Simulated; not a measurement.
# YbSiP2: properties of a relaxed candidate, part 2 of 2

The task, for YbSiP2: compute bands, density of states and charges, tighten the relaxation and test it by its phonons.

DFT PBE, scalar-relativistic, plane waves, PAW. Earlier steps stand in the parts before.

### Step 4. Phonon dispersion

input.yaml

```yaml
crystal:
  lattice:
    - [3.80095244, 0.0, 0.0]
    - [0.0, 3.80095244, 0.0]
    - [0.0, 0.0, 6.5452065423]
  atoms:
    - { symbol: Yb, position: [0.5, 0.5, 0.5] }
    - { symbol: Si, position: [0.0, 0.0, 0.0] }
    - { symbol: P, position: [0.0, 0.5, 0.2011877877] }
    - { symbol: P, position: [0.5, 0.0, 0.7988122123] }
basis:
  ecutwfc: 420
kpoints:
  mp_grid: { grid: [12, 12, 8] }
hamiltonian:
  xc: pbe
scf:
  occupations: { method: fermi_dirac, width: 0.15 }
output:
  eigenvalues: true
phonons:
  method: dfpt
  eigenvectors: true
  qmesh: [2, 2, 1]
  temperatures: { t_max: 1000, t_step: 100 }
  qpath:
    path:
      - [[0.0, 0.0, 0.0], [0.0, 0.5, 0.0], [0.5, 0.5, 0.0], [0.0, 0.0, 0.0], [0.0, 0.0, 0.5], [0.0, 0.5, 0.5], [0.5, 0.5, 0.5], [0.0, 0.0, 0.5]]
      - [[0.0, 0.5, 0.0], [0.0, 0.5, 0.5]]
      - [[0.5, 0.5, 0.0], [0.5, 0.5, 0.5]]
    npoints: 8
```

Command:

```sh
$ dft run input.yaml --threads 1 --pin off --max-ram 2048MiB --backend cpu --events-out ev --progress --plain --runs-dir out
```

The program printed:

```text
Warning: RAYON_NUM_THREADS=1 ignored (pool sized by the plan → 1); use --threads N
band count auto-derived: 24 (N_el = 38.0; filled up to band 19; 23 by the electrons, moments and atoms)
Engine: dft, x86_64-unknown-linux-gnu
Pseudopotentials: kind: paw
Pseudopotential: Yb, paw, valence charge 24, recommended cutoff 420 eV (normal), Yb.paw
Pseudopotential: Si, paw, valence charge 4, recommended cutoff 420 eV (normal), Si.paw
Pseudopotential: P, paw, valence charge 5, recommended cutoff 420 eV (normal), P.paw
Functional definition: PBE
  parameter kappa = 0.804
  parameter beta = 0.06672455060314922
  exchange = pbe_x(kappa = kappa, mu = beta*pi^2/3)
  correlation = pbe_c(beta = beta)
Crystal: 4 atoms, lattice volume = 94.560 Å³
Basis set: ecut = 420 eV, 1853 PW (Γ), exchange–correlation on 54×54×90 points (8 copies of the dense FFT grid, shifted against one another)
Bands: 24, of which v1, the nominal top of the filled ones, is band 19 counted from 1 (18 counted from 0)
Symmetry: 8 space group operations
k-points: 140 of 1152 (time reversal used)
Non-local potential: Yb, projectors of the file, l = 0: 3, l = 1: 2, l = 2: 2, l = 3: 3
Non-local potential: Si, projectors of the file, l = 0: 2, l = 1: 2, l = 2: 2
Non-local potential: P, projectors of the file, l = 0: 2, l = 1: 2, l = 2: 2
PAW form: soft (Blöchl's): semilocal exchange-correlation on the pseudo side does not see the compensation charge
PAW one-centre angular grid: Yb, 590 points (default); XC on 64 Gauss nodes
PAW one-centre angular grid: Si, 110 points (default); XC on 64 Gauss nodes
PAW one-centre angular grid: P, 110 points (default); XC on 64 Gauss nodes
Initial density: superposition of atomic densities (neutral atoms: chi_scale 0, normalization atom), corrected by the library's trained network
Initial wavefunctions: pseudopotential atomic-orbital guess
Functional: x = pbe(κ = 0.804, μ = 0.2195149727645171), c = pbe(β = 0.06672455060314922)
SCF iter   1: F=—  HF=-15943.991108 eV  |F-HF|=—  |Δ(HF+E_count)|=         —  Δρ=2.30e-2  dr2=5.02e-1  ethr=1.77e-3  ⟨swp⟩=6.5  Hψ=17874  notcnv=0
preconditioner: auto → Kerker (q_TF=auto, 2.344 Å⁻¹)  [metal: Δε(μ)=0.023 eV  Ē_g=5.359 eV  σ=0.150 eV  W_gap=0.04  n_scr=20 (ndim 8)  ℏωp=20.9 eV  f_vac=0.000  D(μ)=3.65/eV (n_scr^D=36)]
SCF iter   2: F=—  HF=-15943.966828 eV  |F-HF|=—  |Δ(HF+E_count)|=   2.43e-2  Δρ=1.16e-2  dr2=1.40e-1  ethr=1.32e-3  ⟨swp⟩=1.0  Hψ=4482  notcnv=0
SCF iter   3: F=—  HF=-15943.958184 eV  |F-HF|=—  |Δ(HF+E_count)|=   8.64e-3  Δρ=3.05e-3  dr2=1.24e-2  ethr=3.67e-4  ⟨swp⟩=1.0  Hψ=3363  notcnv=0
SCF iter   4: F=—  HF=-15943.957364 eV  |F-HF|=—  |Δ(HF+E_count)|=   8.20e-4  Δρ=6.19e-4  dr2=6.89e-4  ethr=3.26e-5  ⟨swp⟩=2.2  Hψ=5630  notcnv=0
SCF iter   5: F=—  HF=-15943.957373 eV  |F-HF|=—  |Δ(HF+E_count)|=   9.33e-6  Δρ=3.06e-4  dr2=2.27e-4  ethr=1.81e-6  ⟨swp⟩=1.9  Hψ=4387  notcnv=0
SCF iter   6: F=—  HF=-15943.957357 eV  |F-HF|=—  |Δ(HF+E_count)|=   1.63e-5  Δρ=1.10e-4  dr2=3.04e-5  ethr=5.98e-7  ⟨swp⟩=2.2  Hψ=5688  notcnv=0
SCF iter   7: F=—  HF=-15943.957362 eV  |F-HF|=—  |Δ(HF+E_count)|=   5.43e-6  Δρ=6.02e-5  dr2=5.80e-6  ethr=8.00e-8  ⟨swp⟩=2.2  Hψ=5330  notcnv=0
SCF iter   8: F=—  HF=-15943.957361 eV  |F-HF|=—  |Δ(HF+E_count)|=   1.09e-6  Δρ=1.94e-5  dr2=5.05e-7  ethr=1.53e-8  ⟨swp⟩=2.1  Hψ=5535  notcnv=0
SCF iter   9: F=—  HF=-15943.957361 eV  |F-HF|=—  |Δ(HF+E_count)|=   1.68e-7  Δρ=7.67e-6  dr2=5.60e-8  ethr=1.33e-9  ⟨swp⟩=2.0  Hψ=5747  notcnv=0
SCF iter  10: F=—  HF=-15943.957361 eV  |F-HF|=—  |Δ(HF+E_count)|=   9.10e-9  Δρ=1.29e-6  dr2=3.01e-9  ethr=1.47e-10  ⟨swp⟩=2.5  Hψ=6048  notcnv=0
SCF iter  11: F=—  HF=-15943.957361 eV  |F-HF|=—  |Δ(HF+E_count)|=   1.17e-9  Δρ=5.31e-7  dr2=2.91e-10  ethr=7.92e-12  ⟨swp⟩=2.4  Hψ=5883  notcnv=0
SCF iter  12: F=—  HF=-15943.957361 eV  |F-HF|=—  |Δ(HF+E_count)|=  2.49e-10  Δρ=1.51e-7  dr2=2.43e-11  ethr=1.00e-12  ⟨swp⟩=2.2  Hψ=5424  notcnv=0
SCF iter  13: F=-15943.957361 eV  HF=-15943.957361 eV  |F-HF|=9.09e-12  |Δ(HF+E_count)|=  2.18e-11  Δρ=7.66e-8  dr2=2.65e-12  ethr=1.00e-12  ⟨swp⟩=7.7  Hψ=20526  notcnv=0
SCF 1 converged in 13 iterations: F = -15943.957361 eV  dr2 = 2.65e-12
phonons: the bands overlap, so this run is a metal and interpolates without the dipole-dipole term. If the crystal is really an insulator or semiconductor, its LO-TO splitting is missing
NSCF: frozen V_eff on 140 k-points
WARN: eigensolver did not converge in 39 slots of this pass, the one above among them; of largest residual over every band (k=137): 1 band(s) unlocked (lowest unlocked band 23, counted from 0; max residual 5.82e-4 eV among the unlocked bands, 5.82e-4 eV over every band); of lowest unlocked band (k=10): band 23
NSCF: frozen V_eff on 245 k-points
DFPT response loops at q = (0, 0, 0) (fractional): preconditioner auto → Kerker (q_TF=auto, 2.344 Å⁻¹) (partly filled bands, converged f_vac=0.000); β = 1.00, the filter's whole step (`scf.mixing.beta` (0.50) is not read by the response loops under this deck's `scf.mixing.preconditioner`; to damp them name `kerker` or `kerker_dos`, under which they read `scf.mixing.beta`, and type it under 1.00, their step now; both keys bind the ground state too); Broyden in place of MSR1
NSCF: frozen V_eff on 490 k-points
DFPT response loops at q = (0, -0.5, 0) (fractional): mixed as the last ones told, above
```

Run time: 8.1 min. Hardware: 1 thread of Intel Xeon 6975P-C (Granite Rapids), shared host.

The run hit its time limit, so its numbers aren't used.

### Step 5. Phonons at the zone centre

input.yaml, as its differences from that of step 4:

```diff
@@ -23,9 +23 @@
   eigenvectors: true
-  qmesh: [2, 2, 1]
-  temperatures: { t_max: 1000, t_step: 100 }
-  qpath:
-    path:
-      - [[0.0, 0.0, 0.0], [0.0, 0.5, 0.0], [0.5, 0.5, 0.0], [0.0, 0.0, 0.0], [0.0, 0.0, 0.5], [0.0, 0.5, 0.5], [0.5, 0.5, 0.5], [0.0, 0.0, 0.5]]
-      - [[0.0, 0.5, 0.0], [0.0, 0.5, 0.5]]
-      - [[0.5, 0.5, 0.0], [0.5, 0.5, 0.5]]
-    npoints: 8
```

Command:

```sh
$ dft run input.yaml --threads 1 --pin off --max-ram 2048MiB --backend cpu --events-out ev --progress --plain --runs-dir out
```

The program printed:

```text
Warning: RAYON_NUM_THREADS=1 ignored (pool sized by the plan → 1); use --threads N
band count auto-derived: 24 (N_el = 38.0; filled up to band 19; 23 by the electrons, moments and atoms)
zone centre: on kpoints.mp_grid the ground state, and the responses unless they are solved on pairs of k-points, stand on 245 of the mesh's 1152 k-points, reduced under 4 symmetry operations, with k and −k counted as one. Each operation leaves every solved displacement unchanged or reverses it
Engine: dft, x86_64-unknown-linux-gnu
Pseudopotentials: kind: paw
Pseudopotential: Yb, paw, valence charge 24, recommended cutoff 420 eV (normal), Yb.paw
Pseudopotential: Si, paw, valence charge 4, recommended cutoff 420 eV (normal), Si.paw
Pseudopotential: P, paw, valence charge 5, recommended cutoff 420 eV (normal), P.paw
Functional definition: PBE
  parameter kappa = 0.804
  parameter beta = 0.06672455060314922
  exchange = pbe_x(kappa = kappa, mu = beta*pi^2/3)
  correlation = pbe_c(beta = beta)
Crystal: 4 atoms, lattice volume = 94.560 Å³
Basis set: ecut = 420 eV, 1853 PW (Γ), exchange–correlation on 54×54×90 points (8 copies of the dense FFT grid, shifted against one another)
Bands: 24, of which v1, the nominal top of the filled ones, is band 19 counted from 1 (18 counted from 0)
Symmetry: 8 space group operations
k-points: 245 of 1152 (irreducible under 4 space group operations, time reversal used)
Non-local potential: Yb, projectors of the file, l = 0: 3, l = 1: 2, l = 2: 2, l = 3: 3
Non-local potential: Si, projectors of the file, l = 0: 2, l = 1: 2, l = 2: 2
Non-local potential: P, projectors of the file, l = 0: 2, l = 1: 2, l = 2: 2
PAW form: soft (Blöchl's): semilocal exchange-correlation on the pseudo side does not see the compensation charge
PAW one-centre angular grid: Yb, 590 points (default); XC on 64 Gauss nodes
PAW one-centre angular grid: Si, 110 points (default); XC on 64 Gauss nodes
PAW one-centre angular grid: P, 110 points (default); XC on 64 Gauss nodes
Initial density: superposition of atomic densities (neutral atoms: chi_scale 0, normalization atom), corrected by the library's trained network
Initial wavefunctions: pseudopotential atomic-orbital guess
Functional: x = pbe(κ = 0.804, μ = 0.2195149727645171), c = pbe(β = 0.06672455060314922)
SCF iter   1: F=—  HF=-15943.991104 eV  |F-HF|=—  |Δ(HF+E_count)|=         —  Δρ=2.30e-2  dr2=5.02e-1  ethr=1.77e-3  ⟨swp⟩=6.6  Hψ=31368  notcnv=0
preconditioner: auto → Kerker (q_TF=auto, 2.344 Å⁻¹)  [metal: Δε(μ)=0.023 eV  Ē_g=5.359 eV  σ=0.150 eV  W_gap=0.04  n_scr=20 (ndim 8)  ℏωp=20.9 eV  f_vac=0.000  D(μ)=3.65/eV (n_scr^D=36)]
SCF iter   2: F=—  HF=-15943.966825 eV  |F-HF|=—  |Δ(HF+E_count)|=   2.43e-2  Δρ=1.16e-2  dr2=1.40e-1  ethr=1.32e-3  ⟨swp⟩=1.0  Hψ=7842  notcnv=0
SCF iter   3: F=—  HF=-15943.958177 eV  |F-HF|=—  |Δ(HF+E_count)|=   8.65e-3  Δρ=3.05e-3  dr2=1.24e-2  ethr=3.67e-4  ⟨swp⟩=1.0  Hψ=5902  notcnv=0
SCF iter   4: F=—  HF=-15943.957363 eV  |F-HF|=—  |Δ(HF+E_count)|=   8.14e-4  Δρ=6.20e-4  dr2=6.88e-4  ethr=3.27e-5  ⟨swp⟩=2.1  Hψ=9757  notcnv=0
SCF iter   5: F=—  HF=-15943.957374 eV  |F-HF|=—  |Δ(HF+E_count)|=   1.09e-5  Δρ=3.06e-4  dr2=2.26e-4  ethr=1.81e-6  ⟨swp⟩=2.0  Hψ=7884  notcnv=0
SCF iter   6: F=—  HF=-15943.957358 eV  |F-HF|=—  |Δ(HF+E_count)|=   1.64e-5  Δρ=1.12e-4  dr2=3.11e-5  ethr=5.94e-7  ⟨swp⟩=2.3  Hψ=9917  notcnv=0
SCF iter   7: F=—  HF=-15943.957362 eV  |F-HF|=—  |Δ(HF+E_count)|=   3.95e-6  Δρ=6.06e-5  dr2=5.88e-6  ethr=8.18e-8  ⟨swp⟩=2.1  Hψ=9064  notcnv=0
SCF iter   8: F=—  HF=-15943.957362 eV  |F-HF|=—  |Δ(HF+E_count)|=   2.08e-7  Δρ=1.96e-5  dr2=5.20e-7  ethr=1.55e-8  ⟨swp⟩=2.1  Hψ=9680  notcnv=0
SCF iter   9: F=—  HF=-15943.957361 eV  |F-HF|=—  |Δ(HF+E_count)|=   4.00e-7  Δρ=7.72e-6  dr2=5.67e-8  ethr=1.37e-9  ⟨swp⟩=2.0  Hψ=10091  notcnv=0
SCF iter  10: F=—  HF=-15943.957361 eV  |F-HF|=—  |Δ(HF+E_count)|=   8.99e-9  Δρ=1.24e-6  dr2=2.78e-9  ethr=1.49e-10  ⟨swp⟩=2.5  Hψ=10511  notcnv=0
SCF iter  11: F=—  HF=-15943.957361 eV  |F-HF|=—  |Δ(HF+E_count)|=   1.16e-9  Δρ=5.22e-7  dr2=2.82e-10  ethr=7.32e-12  ⟨swp⟩=2.4  Hψ=10333  notcnv=0
SCF iter  12: F=—  HF=-15943.957361 eV  |F-HF|=—  |Δ(HF+E_count)|=  2.38e-10  Δρ=1.50e-7  dr2=2.39e-11  ethr=1.00e-12  ⟨swp⟩=2.1  Hψ=9218  notcnv=0
SCF iter  13: F=-15943.957361 eV  HF=-15943.957361 eV  |F-HF|=3.64e-12  |Δ(HF+E_count)|=  1.82e-11  Δρ=7.79e-8  dr2=2.66e-12  ethr=1.00e-12  ⟨swp⟩=7.8  Hψ=36047  notcnv=0
SCF 1 converged in 13 iterations: F = -15943.957361 eV  dr2 = 2.66e-12
DFPT response loops at Γ: preconditioner auto → Kerker (q_TF=auto, 2.344 Å⁻¹) (partly filled bands, converged f_vac=0.000); β = 1.00, the filter's whole step (`scf.mixing.beta` (0.50) is not read by the response loops under this deck's `scf.mixing.preconditioner`; to damp them name `kerker` or `kerker_dos`, under which they read `scf.mixing.beta`, and type it under 1.00, their step now; both keys bind the ground state too); Broyden in place of MSR1
the run's response loops start from zero, take more passes and end by a threshold: the memory limit or budget leaves too little room for the subspace of the ground state's own states beside the solves, or none could be made (phonons.method)
```

It took 2.7 min on 1 thread of Intel Xeon 6975P-C (Granite Rapids), shared host.

Time ran out before the run ended; nothing from it is used below.

### Step 6. Results

What follows sums up all 2 parts.

```
                 quantity                          value
                      gap                   none (metal)
states at the Fermi level           1.66 per eV per cell
            Bader charges  Yb +1.36, Si +1.58, P -1.47 e
```

**Reading.** Bands cross the Fermi level: a metal at this level of theory. Of the projected weight within 0.25 eV of the Fermi level, the largest part is Yb 4f (82 %). Charge transfer between the atoms is strong (Bader charges up to 1.6 e). Spin-orbit coupling is left out, which matters for the bands of Yb. Where the f shell of Ce or Yb is open, it has no Hubbard U here, which places its levels poorly.
